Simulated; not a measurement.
# W₃N₄ with one H guest: a guest moving over a lattice plane

A grid of calculations on W₃N₄ with one H guest (8 atoms in the cell), to see where the energy is lowest and how it rises around there.

Method: DFT LDA, scalar-relativistic, plane waves, PAW.

6 further runs of the same task are left out: 1 that didn't finish, 5 set aside as unsound or not needed.

## (1) The system as given

The structure is cubic, space group Pm-3m (No. 221). Conventional cell: a = 4.157 Å, b = 4.157 Å, c = 4.157 Å, α = 90.00°, β = 90.00°, γ = 90.00°. W (site symmetry 4/mmm) is surrounded by 6 N at 2.08 Å. N (site symmetry m-3m) has 6 W at 2.08 Å as nearest neighbours. Around N (site symmetry 4/mmm) lie 4 W at 2.08 Å.

As a file:

```
W N
1.0
     4.15700    0.00000    0.00000
     0.00000    4.15700    0.00000
     0.00000    0.00000    4.15700
W N
3 4
Direct
  0.50000 0.50000 0.00000
  0.00000 0.50000 0.50000
  0.50000 0.00000 0.50000
  0.50000 0.50000 0.50000
  0.50000 0.00000 0.00000
  0.00000 0.50000 0.00000
  0.00000 0.00000 0.50000
```

This cell was relaxed beforehand with the same method: volume 10.26 Å³/atom, gap on the mesh none (metal).

## (2) H set at the widest place of the plane, host rigid

Input file input.yaml:

```yaml
crystal:
  lattice:
    - [4.1569984136, 0.0, 0.0]
    - [0.0, 4.1569984136, 0.0]
    - [0.0, 0.0, 4.1569984136]
  atoms:
    - { symbol: W, position: [0.5, 0.5, 0.0] }
    - { symbol: W, position: [0.0, 0.5, 0.5] }
    - { symbol: W, position: [0.5, 0.0, 0.5] }
    - { symbol: "N", position: [0.5, 0.5, 0.5] }
    - { symbol: "N", position: [0.5, 0.0, 0.0] }
    - { symbol: "N", position: [0.0, 0.5, 0.0] }
    - { symbol: "N", position: [0.0, 0.0, 0.5] }
    - { symbol: H, position: [-1.0833318003, 0.9166681997, 0.9166681997] }
basis:
  ecutwfc: 420
kpoints:
  mp_grid: { grid: [8, 8, 8] }
hamiltonian:
  xc: lda
  pseudopotentials: { kind: paw, paw: { folder: soft_1 } }
scf:
  occupations: { method: gaussian, width: 0.15 }
output:
  forces: true
  stress: true
  eigenvalues: true
  write_density: true
  write_potential: true
  elf: true
  volumetric_format: npy
```

Command:

```console
$ dft run input.yaml --threads 4 --pin off --max-ram 8192MiB --backend cpu --events-out ev --progress --plain --runs-dir out
```

The log of the run:

```text
[... 39 lines left out ...]
SCF 1 converged in 8 iterations: F = -31902.924772 eV  dr2 = 6.78e-8
SCF converged after 8 iterations
Free energy (F): -31902.924772 eV
Harris-Foulkes:  -31902.924772 eV  (|F-HF|=4.52e-8)
Internal energy: -31902.863849 eV  (E = F + TS)
E sigma→0 (E₀):  -31902.894310 eV
Entropy (-TS):   -0.060923 eV (-7.615 meV/atom)
Fermi energy:    19.869653 eV
--- Per-component energies (eV) ---
  E_band       = -228.387212
  E_kinetic    = 1806.512040
  E_local      = -2557.565409  (includes V_loc(G=0)·N_el)
  E_nonlocal   = 87.677818
  E_hartree    = 1015.571938
  E_xc         = -1044.505377
  E_vxc        = -1009.300730  (∫ρ·V_xc dr)
  E_paw        = -25449.399901  (= ΣΔE_a)
  E_vpaw       = -586.856405  (= ΣTr[D̂ρ^β])
  E_aug_tail   = 0.003680  (compensation charges beyond the density's cutoff)
  E_ewald      = -5762.328561
  E_core_change = 1.169924  (= ΣΔE_core)
  E_smearing   = -0.060923  (= −TS)
  E_closure    = 0.000000  (closes the sum)
  Σ components = -31902.924772   (vs F -31902.924772, Δ=0.00e0)
--- Forces (eV/Å), atoms counted from 1 ---
  atom   1  W     -0.44448773    -0.44448773     0.09168659
  atom   2  W      0.09168659    -0.44448773    -0.44448773
  atom   3  W     -0.44448773     0.09168659    -0.44448773
  atom   4  N      0.01826054     0.01826054     0.01826054
  atom   5  N      0.86418824     0.14709772     0.14709772
  atom   6  N      0.14709772     0.86418824     0.14709772
  atom   7  N      0.14709772     0.14709772     0.86418824
  atom   8  H     -0.37933022    -0.37933022    -0.37933022
  max |Σ_I F_I| component: 2.51e-5 eV/Å
--- Stress (GPa, compression-positive) ---
        6.043421      -0.126298      -0.126298
       -0.126298       6.043421      -0.126298
       -0.126298      -0.126298       6.043421
  P = ⅓ Tr σ = 6.0434 GPa (60.434 kbar)
--- Band table (eV; the first three rows and the last of 65) ---
  k-point 0: bands = ["-55.7280", "-55.6477", "-55.6477", "-20.4368", "-20.4368", "-20.4367", "-19.8818", "-19.8818", "-19.8727", "-19.7543", "-19.7427", "-19.7427", "0.2180", "2.0231", "3.3629", "3.3629", "12.6692", "13.1452", "13.1452", "14.0351", "14.1279", "14.1279", "14.6641", "15.2216", "15.2216", "16.1427", "16.1427", "16.1708", "17.0013", "17.2036", "17.2036", "18.7695", "18.8677", "18.8677", "19.5251", "19.5251", "20.2204", "21.2854", "22.7053", "22.7053"]
  k-point 1: bands = ["-55.7253", "-55.6504", "-55.6477", "-20.4246", "-20.4242", "-20.4181", "-19.8864", "-19.8850", "-19.8766", "-19.7767", "-19.7574", "-19.7518", "0.3489", "2.1267", "3.3629", "3.4898", "12.4724", "12.9020", "13.0826", "13.5855", "13.7898", "14.1610", "14.3610", "15.3119", "15.3918", "15.5812", "16.2742", "16.3562", "16.4178", "16.8550", "16.8631", "18.6966", "19.2555", "19.3931", "19.5929", "20.4801", "20.6429", "21.6900", "22.5783", "22.5862"]
  k-point 2: bands = ["-55.7178", "-55.6579", "-55.6477", "-20.3928", "-20.3915", "-20.3649", "-19.9017", "-19.8950", "-19.8875", "-19.8521", "-19.7780", "-19.7722", "0.6909", "2.3983", "3.3509", "3.8231", "11.7045", "12.5452", "12.9228", "12.9955", "13.2682", "13.3746", "13.9779", "14.2929", "15.1707", "15.7042", "15.8646", "16.3409", "16.3465", "17.2060", "17.2831", "18.3928", "19.6945", "20.1278", "20.3395", "21.3185", "21.9323", "22.1449", "22.1485", "22.1582"]
  k-point 64: bands = ["-55.6742", "-55.6742", "-55.6742", "-20.8783", "-20.2690", "-20.2580", "-20.2580", "-19.8909", "-19.8909", "-19.6292", "-19.6292", "-19.6204", "3.3846", "4.8661", "5.0382", "5.0382", "8.6920", "8.7552", "8.7552", "9.5078", "11.7061", "11.7061", "11.7162", "11.8265", "11.8555", "11.8555", "16.4905", "16.4905", "20.2301", "21.0181", "21.0181", "21.0284", "21.5406", "21.5500", "21.5500", "22.3650", "22.3650", "23.8291", "25.3345", "25.4614"]
```

It took 7 s on 4 threads of Arm Neoverse V2, shared host; peak memory 0.42 GiB.

Axes a, b and c in the maps are those of this run's conventional cell (a, b, c = 5.879, 5.879, 7.200 Å).

Density in a lattice plane of the grid's cell (edges 5.88 and 7.20 Å, at 0.000 of the third edge), which holds W and N and H.

Values in e/Å³, 12 rows by 10 columns:
```
1.21 0.29 0.29 0.43 1.34 3.83 1.34 0.43 0.29 0.29
0.29 0.28 0.60 0.67 0.36 0.33 0.36 0.67 0.60 0.28
0.17 0.28 0.64 0.65 0.26 0.15 0.26 0.65 0.64 0.28
0.31 0.38 1.03 1.02 0.33 0.26 0.33 1.02 1.03 0.38
1.69 0.81 0.52 0.52 0.79 1.62 0.79 0.52 0.52 0.81
3.41 1.78 0.37 0.39 1.79 3.33 1.79 0.39 0.37 1.78
1.69 0.81 0.52 0.52 0.80 1.64 0.80 0.52 0.52 0.81
0.31 0.37 1.03 1.02 0.33 0.26 0.33 1.02 1.03 0.37
0.15 0.27 0.64 0.64 0.27 0.16 0.27 0.64 0.64 0.27
0.09 0.19 0.59 0.68 0.37 0.33 0.37 0.68 0.59 0.19
0.06 0.09 0.26 0.43 1.34 3.83 1.34 0.43 0.26 0.09
0.20 0.11 0.13 0.35 3.93 5.03 3.93 0.35 0.13 0.11
```
Columns run along the first of these edges and rows up along the second, over one cell in 10 and 12 even steps from the bottom left corner. Atoms in the plane (fractional): W at (0.50, 0.00), N at (1.00, 0.50), N at (0.50, 0.50), H at (1.00, 0.92).

ELF in the same plane.

Ten even steps from '0' (0.03) to '9' (0.97):
```
98412212665662122148
98434542256522454348
65346664212124666435
11234554211124554321
11111111111111111111
11112221111111222111
43113432134312343113
77422322577752232247
56741125875785211476
03762236830386322673
56741125875785211476
77422222578752222247
43113432134312343113
11112222111112222111
11111111111111111111
00235554211124555320
00146764222224676410
00035542256522455300
00001212665662121000
64100114730374110014
```
Columns run along the first of these edges and rows up along the second, over one cell in 20 and 20 even steps from the bottom left corner. Atoms in the plane (fractional): W at (0.50, 0.00), N at (1.00, 0.50), N at (0.50, 0.50), H at (1.00, 0.92).

Both are smooth fields of the valence electrons: close to the nuclei they are not physical.

Outside the cores ELF peaks at 0.97 at H; 0.82 in the shell around N, 0.6 Å from N; 0.82 beside N, off the lines to its neighbours, 0.6 Å from N.

## (3) Setting up the map

Atoms count from 1 in the order of the input.

A guest moved over a lattice plane through the rigid host; the plane is (1 1 1) of the conventional cell, half-way across the widest gap between atomic layers, origin above N5.

First coordinate, place of H8 along a1: 12 values from 0.000 to 0.917, periodic. Second coordinate, place of H8 along a2: 12 values from 0.000 to 0.917, periodic.

Nothing else is relaxed (host rigid, guest held in the plane).

The two vectors of the plane (Å): (-4.157, 4.157, 0.000); (-4.157, 0.000, 4.157).

Below, 8 of the grid's runs; all are launched alike.

## (4) The run at (0/12, 8/12) of the map's two axes

input.yaml: that of step 2 with these lines changed.

```diff
@@ -13,3 +13,3 @@
     - { symbol: "N", position: [0.0, 0.0, 0.5] }
-    - { symbol: H, position: [-1.0833318003, 0.9166681997, 0.9166681997] }
+    - { symbol: H, position: [-0.0833318003, 0.0833348664, 0.7500015331] }
 basis:
```

Command:

```console
$ dft run input.yaml --threads 4 --pin off --max-ram 8192MiB --backend cpu --events-out ev --progress --plain --runs-dir out
```

The log of the run, cut to the lines that bear on the results:

```text
Warning: the atoms were moved onto the symmetric positions of the space group found under crystal.symmetry.tolerance 1.0e-5 (fractional; no operation is sought that the atoms, as they stand in a round, miss by more than twice it, and no atom is moved by as much as it), and the run uses [...]
Warning: <dir> the record states the generating functional pbe (its physics header spells it `PBE`), which answers neither for hamiltonian.xc's functional nor for the lda family's — results may be inconsistent (PPs are generated against a specific XC)
[...]
Warning: RAYON_NUM_THREADS=4 ignored (pool sized by the plan → 4); use --threads N
[...]
Pseudopotentials: kind: paw
[...]
Fermi energy:    19.892389 eV
[...]
--- Forces (eV/Å), atoms counted from 1 ---
  atom   1  W     -0.22575506     0.22575506    -0.00152275
  atom   2  W      0.31244431     0.96009275    -0.73043729
  atom   3  W     -0.96009275    -0.31244431    -0.73043729
  atom   4  N     -0.05852022     0.05852022    -0.05317035
  atom   5  N     -0.01160943    -0.08242806     0.13822367
  atom   6  N      0.08242806     0.01160943     0.13822367
  atom   7  N     -0.10793402     0.10793402     1.61863553
  atom   8  H      0.96905791    -0.96905791    -0.37945686
[...]
--- Stress (GPa, compression-positive) ---
       16.788995       0.677874       1.933488
        0.677874      16.788995      -1.933488
        1.933488      -1.933488      -0.773048
  P = ⅓ Tr σ = 10.9350 GPa (109.350 kbar)
--- Band table (eV; the first three rows and the last of 150) ---
[...]
```

Run time: 14 s. Hardware: 4 threads of Arm Neoverse V2, shared host; peak memory 0.57 GiB.

The maps below are laid out on this run's own conventional cell (a, b, c = 5.879, 5.879, 4.157 Å).

Density in a lattice plane of the grid's cell (edges 5.88 and 4.16 Å, at 0.000 of the third edge), which holds W and N and H.

Ten even steps from ' ' (0.03 e/Å³) to '@' (5.57 e/Å³):
```
                  --##@@@@@@##--                
                  ..--++**++--..                
                    ....::....            ......
..                    ......              ..::::
--::..              ..::--::..            ..::--
++++--..          ..--++++++--..          ..--++
++**==::          ..==******==..          ..==**
++++--..          ..--++++++--..          ..--++
::::..              ..::--::..              ..::
                      ......                    
                    ....::....                  
                  ..--++**++--..                
                  --##@@@@@@##--                
                ..==%%@@@@@@%%==..              
```
Columns run along the first of these edges and rows up along the second, over one cell in 24 and 14 even steps from the bottom left corner. Atoms in the plane (fractional): W at (0.50, 0.00), N at (0.50, 0.50), N at (0.00, 0.50), H at (0.92, 0.75).

ELF in the same plane.

Ten even steps from ' ' (0.01) to '@' (0.95):
```
            ....::++##++==++##++::......  ......
--..        ....::--++******++--::........==****
##==..      ......::::::--::::::........==%%@@@@
%%**==--........::----======----::....::++@@@@@@
%%####**--::::::--++##%%%%%%##++--::..::==##%%%%
--++####++::::::==####++--++####==::::::==**##++
  --##%%++--::::++####::  ::####++::::::==##**::
==**%%##==::::::==####++--++####==::::--++##%%**
%%%%##++--::::::--++##%%%%%%##++--::::::==**%%%%
****==::........::----======----::........--++**
::::..      ......::::::--::::::......      ..::
            ....::--++******++--::....          
            ....::++##++==++##++::....          
          ......::****--  --****::......        
```
Columns run along the first of these edges and rows up along the second, over one cell in 24 and 14 even steps from the bottom left corner. Atoms in the plane (fractional): W at (0.50, 0.00), N at (0.50, 0.50), N at (0.00, 0.50), H at (0.92, 0.75).

Both are smooth fields of the valence electrons: close to the nuclei they are not physical.

Maxima of ELF outside the ion cores: 0.96 at H; 0.85 beside N, off the lines to its neighbours, 0.7 Å from N; 0.81 in the shell around N, 0.6 Å from N.

## (5) Grid point (10/12, 10/12) of the map's two axes

input.yaml: that of step 4 with these lines changed.

```diff
@@ -13,3 +13,3 @@
     - { symbol: "N", position: [0.0, 0.0, 0.5] }
-    - { symbol: H, position: [-0.0833318003, 0.0833348664, 0.7500015331] }
+    - { symbol: H, position: [-1.0833318003, 0.9166681997, 0.9166681997] }
 basis:
```

Command:

```console
$ dft run input.yaml --threads 4 --pin off --max-ram 8192MiB --backend cpu --events-out ev --progress --plain --runs-dir out
```

The log of the run:

```text
[... 39 lines left out ...]
SCF 1 converged in 8 iterations: F = -31902.924772 eV  dr2 = 6.78e-8
SCF converged after 8 iterations
Free energy (F): -31902.924772 eV
Harris-Foulkes:  -31902.924772 eV  (|F-HF|=4.52e-8)
Internal energy: -31902.863849 eV  (E = F + TS)
E sigma→0 (E₀):  -31902.894310 eV
Entropy (-TS):   -0.060923 eV (-7.615 meV/atom)
Fermi energy:    19.869653 eV
--- Per-component energies (eV) ---
  E_band       = -228.387212
  E_kinetic    = 1806.512040
  E_local      = -2557.565409  (includes V_loc(G=0)·N_el)
  E_nonlocal   = 87.677818
  E_hartree    = 1015.571938
  E_xc         = -1044.505377
  E_vxc        = -1009.300730  (∫ρ·V_xc dr)
  E_paw        = -25449.399901  (= ΣΔE_a)
  E_vpaw       = -586.856405  (= ΣTr[D̂ρ^β])
  E_aug_tail   = 0.003680  (compensation charges beyond the density's cutoff)
  E_ewald      = -5762.328561
  E_core_change = 1.169924  (= ΣΔE_core)
  E_smearing   = -0.060923  (= −TS)
  E_closure    = 0.000000  (closes the sum)
  Σ components = -31902.924772   (vs F -31902.924772, Δ=0.00e0)
--- Forces (eV/Å), atoms counted from 1 ---
  atom   1  W     -0.44448773    -0.44448773     0.09168659
  atom   2  W      0.09168659    -0.44448773    -0.44448773
  atom   3  W     -0.44448773     0.09168659    -0.44448773
  atom   4  N      0.01826054     0.01826054     0.01826054
  atom   5  N      0.86418824     0.14709772     0.14709772
  atom   6  N      0.14709772     0.86418824     0.14709772
  atom   7  N      0.14709772     0.14709772     0.86418824
  atom   8  H     -0.37933022    -0.37933022    -0.37933022
  max |Σ_I F_I| component: 2.51e-5 eV/Å
--- Stress (GPa, compression-positive) ---
        6.043421      -0.126298      -0.126298
       -0.126298       6.043421      -0.126298
       -0.126298      -0.126298       6.043421
  P = ⅓ Tr σ = 6.0434 GPa (60.434 kbar)
--- Band table (eV; the first three rows and the last of 65) ---
  k-point 0: bands = ["-55.7280", "-55.6477", "-55.6477", "-20.4368", "-20.4368", "-20.4367", "-19.8818", "-19.8818", "-19.8727", "-19.7543", "-19.7427", "-19.7427", "0.2180", "2.0231", "3.3629", "3.3629", "12.6692", "13.1452", "13.1452", "14.0351", "14.1279", "14.1279", "14.6641", "15.2216", "15.2216", "16.1427", "16.1427", "16.1708", "17.0013", "17.2036", "17.2036", "18.7695", "18.8677", "18.8677", "19.5251", "19.5251", "20.2204", "21.2854", "22.7053", "22.7053"]
  k-point 1: bands = ["-55.7253", "-55.6504", "-55.6477", "-20.4246", "-20.4242", "-20.4181", "-19.8864", "-19.8850", "-19.8766", "-19.7767", "-19.7574", "-19.7518", "0.3489", "2.1267", "3.3629", "3.4898", "12.4724", "12.9020", "13.0826", "13.5855", "13.7898", "14.1610", "14.3610", "15.3119", "15.3918", "15.5812", "16.2742", "16.3562", "16.4178", "16.8550", "16.8631", "18.6966", "19.2555", "19.3931", "19.5929", "20.4801", "20.6429", "21.6900", "22.5783", "22.5862"]
  k-point 2: bands = ["-55.7178", "-55.6579", "-55.6477", "-20.3928", "-20.3915", "-20.3649", "-19.9017", "-19.8950", "-19.8875", "-19.8521", "-19.7780", "-19.7722", "0.6909", "2.3983", "3.3509", "3.8231", "11.7045", "12.5452", "12.9228", "12.9955", "13.2682", "13.3746", "13.9779", "14.2929", "15.1707", "15.7042", "15.8646", "16.3409", "16.3465", "17.2060", "17.2831", "18.3928", "19.6945", "20.1278", "20.3395", "21.3185", "21.9323", "22.1449", "22.1485", "22.1582"]
  k-point 64: bands = ["-55.6742", "-55.6742", "-55.6742", "-20.8783", "-20.2690", "-20.2580", "-20.2580", "-19.8909", "-19.8909", "-19.6292", "-19.6292", "-19.6204", "3.3846", "4.8661", "5.0382", "5.0382", "8.6920", "8.7552", "8.7552", "9.5078", "11.7061", "11.7061", "11.7162", "11.8265", "11.8555", "11.8555", "16.4905", "16.4905", "20.2301", "21.0181", "21.0181", "21.0284", "21.5406", "21.5500", "21.5500", "22.3650", "22.3650", "23.8291", "25.3345", "25.4614"]
```

Wall time 6 s (4 threads of Arm Neoverse V2, shared host); peak memory 0.42 GiB.

The maps below are laid out on this run's own conventional cell (a, b, c = 5.879, 5.879, 7.200 Å).

Density in a lattice plane of the grid's cell (edges 5.88 and 7.20 Å, at 0.000 of the third edge), which holds W and N and H.

Ten even steps from '0' (0.06 e/Å³) to '9' (5.63 e/Å³):
```
10000001489841000000
10000000134310000000
00000110000000110000
00001110000000111000
00001110000000111000
00001110000000111000
00001210000000121000
21101110111110111011
54210001245421000124
65310001355531000135
54210001245421000124
21101110111110111011
00001210000000121000
00001110000000111000
00001110000000111000
00001110000000111000
00000110000000110000
00000000134310000000
00000001489841000000
00000002698962000000
```
Columns run along the first of these edges and rows up along the second, over one cell in 20 and 20 even steps from the bottom left corner. Atoms in the plane (fractional): W at (0.50, 0.00), N at (1.00, 0.50), N at (0.50, 0.50), H at (1.00, 0.92).

ELF in the same plane.

Values, 12 rows by 10 columns:
```
0.97 0.47 0.40 0.34 0.40 0.74 0.40 0.34 0.40 0.47
0.44 0.28 0.60 0.64 0.27 0.19 0.27 0.64 0.60 0.28
0.13 0.19 0.20 0.21 0.20 0.13 0.20 0.21 0.20 0.19
0.29 0.19 0.37 0.40 0.17 0.31 0.17 0.40 0.37 0.19
0.78 0.61 0.18 0.20 0.66 0.79 0.66 0.20 0.18 0.61
0.03 0.78 0.29 0.35 0.80 0.03 0.80 0.35 0.29 0.78
0.78 0.62 0.18 0.19 0.67 0.80 0.67 0.19 0.18 0.62
0.29 0.18 0.37 0.40 0.17 0.31 0.17 0.40 0.37 0.18
0.13 0.20 0.21 0.21 0.20 0.13 0.20 0.21 0.21 0.20
0.06 0.23 0.65 0.65 0.27 0.19 0.27 0.65 0.65 0.23
0.03 0.08 0.42 0.35 0.40 0.74 0.40 0.35 0.42 0.08
0.66 0.13 0.09 0.17 0.73 0.03 0.73 0.17 0.09 0.13
```
Columns run along the first of these edges and rows up along the second, over one cell in 10 and 12 even steps from the bottom left corner. Atoms in the plane (fractional): W at (0.50, 0.00), N at (1.00, 0.50), N at (0.50, 0.50), H at (1.00, 0.92).

Both are smooth fields of the valence electrons: close to the nuclei they are not physical.

Outside the cores ELF peaks at 0.97 at H; 0.82 in the shell around N, 0.6 Å from N; 0.82 beside N, off the lines to its neighbours, 0.6 Å from N.

## (6) Variant: hubbard.sites [{species: W, l: d, u_eff: 3.0}], hubbard.double_counting fll, ecutwfc left out

input.yaml: that of step 5 with these lines changed.

```diff
@@ -14,4 +14,2 @@
     - { symbol: H, position: [-1.0833318003, 0.9166681997, 0.9166681997] }
-basis:
-  ecutwfc: 420
 kpoints:
@@ -21,2 +19,3 @@
   pseudopotentials: { kind: paw, paw: { folder: soft_1 } }
+  hubbard: { sites: [{ species: W, l: d, u_eff: 3.0 }], double_counting: fll }
 scf:
@@ -25,7 +24,3 @@
   forces: true
+  eigenvalues: true
   stress: true
-  eigenvalues: true
-  write_density: true
-  write_potential: true
-  elf: true
-  volumetric_format: npy
```

Command:

```console
$ dft run input.yaml --threads 4 --pin off --max-ram 8192MiB --backend cpu --events-out ev --progress --plain --runs-dir out
```

The log of the run, cut to the lines that bear on the results:

```text
Warning: <dir> the record states the generating functional pbe (its physics header spells it `PBE`), which answers neither for hamiltonian.xc's functional nor for the lda family's — results may be inconsistent (PPs are generated against a specific XC)
[...]
Warning: RAYON_NUM_THREADS=4 ignored (pool sized by the plan → 4); use --threads N
W: projections on atomic orbitals take those of the free atom [Kr 4d10 4f14] 5s2 5p6 5d4 6s2, of charge +0.00 (hamiltonian.pseudopotentials.projection_atoms); the dataset's partial waves leave at most 6.5e-5 of an orbital's norm unspanned inside its sphere
[...]
  atom   3  W     -0.45458497     0.08587011    -0.45458497
  atom   4  N      0.02212164     0.02212164     0.02212164
  atom   5  N      0.88391977     0.14202295     0.14202295
  atom   6  N      0.14202295     0.88391977     0.14202295
  atom   7  N      0.14202295     0.14202295     0.88391977
  atom   8  H     -0.36677706    -0.36677706    -0.36677706
[...]
--- Stress (GPa, compression-positive) ---
        7.098278       0.018996       0.018996
        0.018996       7.098278       0.018996
        0.018996       0.018996       7.098278
  P = ⅓ Tr σ = 7.0983 GPa (70.983 kbar)
--- Band table (eV; the first three rows and the last of 65) ---
[...]
Occupation matrices written to <dir>
```

Run time: 6.2 s. Hardware: 4 threads of Arm Neoverse V2, shared host; peak memory 0.5 GiB.

```tsv
run	ending	energy change	pressure (GPa)	gap (eV)	force (eV/Å)	cycles	time
step 5	converged	0	6.0	0.00	0.89	8	6 s
variant	converged	+1.37 eV/atom (U changed: no physical gain or loss)	7.1	0.00	0.91	10	6.2 s
```

Changing the Hubbard U moves the energy by +1.37 eV/atom, and the pressure goes from 6.0 to 7.1 GPa. The U term adds an energy of its own, so the shift says nothing about which run is better.

(Continued in part 2 of 4.)
